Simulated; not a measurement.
**BP (F-43m): check of PAW against all-electron LAPW from a Python script**

How well does PAW follow the all-electron answer for BP (F-43m)? A script is to give a check of PAW against all-electron LAPW; the system is BP (F-43m).

All numbers are computed with the Python package of the program. The levels of theory stand in the script.

**1. Starting point**

The structure is cubic, space group F-43m (No. 216). Conventional cell: a = 4.538 Å, b = 4.538 Å, c = 4.538 Å, α = 90.00°, β = 90.00°, γ = 90.00°. B (site symmetry -43m) is surrounded by 4 P at 1.97 Å. Around P (site symmetry -43m) lie 4 B at 1.97 Å.

No structure file is read: the coordinates are typed or built in the script.

**2. The code**

Contents of paw_lapw_bp.py:

```python
"""Checking the PAW result for BP with LAPW."""

import dft as az
import numpy as np
from pymatgen.core import Lattice, Structure
from pymatgen.io.ase import AseAtomsAdaptor


def count_gap(report):
    # lowest empty less highest filled band, counting bands; zero where they overlap
    return max(report.get("gap_by_band_count_ev") or 0.0, 0.0)

pmg_structure = Structure(
    Lattice([(0.0, 2.269, 2.269), (2.269, 0.0, 2.269), (2.269, 2.269, 0.0)]),
    ["B", "P"],
    [
        (0.0, 0.0, 0.0),
        (0.25, 0.25, 0.25),
    ],
)
crystal = az.Crystal.from_ase(AseAtomsAdaptor.get_atoms(pmg_structure))

setup = (
    crystal.calculation()
    .occupations("Fixed")  # whole-number filling, right only where there is a gap
    .functional("lda")
    .kpoints(8, center="gamma")  # the mesh must be finer for metals
    .stress()
    .forces()
    .band_table()
)
variants = {
    "PAW": setup.pseudopotentials("paw"),
    "LAPW": setup.pseudopotentials("all_electron", lapw=True),
}
# totals differ by the cores that each treatment holds, so compare what does not depend on them
rows = []
for label, variant in variants.items():
    rep = variant.run(threads=1).report
    levels = np.array(rep["eigenvalues_ev"][0]) - rep["fermi_energy_ev"]
    print(label, "levels at the first k-point near E_F:", np.round(levels[np.abs(levels) < 5], 3))
    rows.append((label, rep["n_electrons"], np.trace(rep["stress_gpa"]) / 3, count_gap(rep)))
lines = [",".join(["treatment", "electrons in bands", "P GPa", "gap by band count eV"])] + [",".join(f"{v:.4f}" if isinstance(v, float) else str(v) for v in row) for row in rows]
print("\n".join(lines))
with open("paw_lapw.csv", "w") as handle:
    handle.write("\n".join(lines) + "\n")
```

**3. Running it**

Command:

```sh
python paw_lapw_bp.py
```

Log:

```text
DeckWarning: basis.ecutwfc = 420 eV, auto-derived from the records' recommended cutoffs: set by B (normal level)
PAW levels at the first k-point near E_F: [-0.    -0.     0.     3.376  3.376  3.376]
LAPW levels at the first k-point near E_F: [-0.    -0.     0.     3.377  3.377  3.377]
treatment,electrons in bands,P GPa,gap by band count eV
PAW,8.0000,-5.2112,1.2164
LAPW,18.0000,-5.2324,1.2179
```

(Warnings from the package without file and line.)

Wall time 6.6 s (1 thread of Intel Xeon Platinum 8259CL at 2.50GHz (Skylake/Cascade Lake), shared host); peak memory 0.46 GiB.

**4. Run by run**

One row for each of the 2 runs:

| run | potentials | energy (eV/atom) | pressure (GPa) | gap on the mesh (eV) | SCF cycles | CPU time (s) |
| --- | --- | --- | --- | --- | --- | --- |
| 1 | paw | -438.3118 | -5.21 | 1.22 | 6 | 0.7 |
| 2 | all_electron | -4975.1549 | -5.23 | 1.22 | 6 | 4.5 |

Totals hang on method, basis and potentials, so only like runs compare.

**5. Results**

| quantity | value |
| --- | --- |
| runs compared | 2 |
| difference in pressure | 0.02 GPa |
| difference in gap | 0.002 eV |

PAW gives -5.211 GPa and LAPW -5.232 GPa, 0.021 GPa apart. They took 0.7 and 4.5 s of processor time. Caveats:
- At these settings the cell as given stands under about -5 GPa, so it isn't at this functional's equilibrium volume.
- Gaps and levels are Kohn-Sham values on a finite set of k-points.
- Pressure is positive in compression; the treatments may keep other shells as core, so totals and counts of electrons can differ.
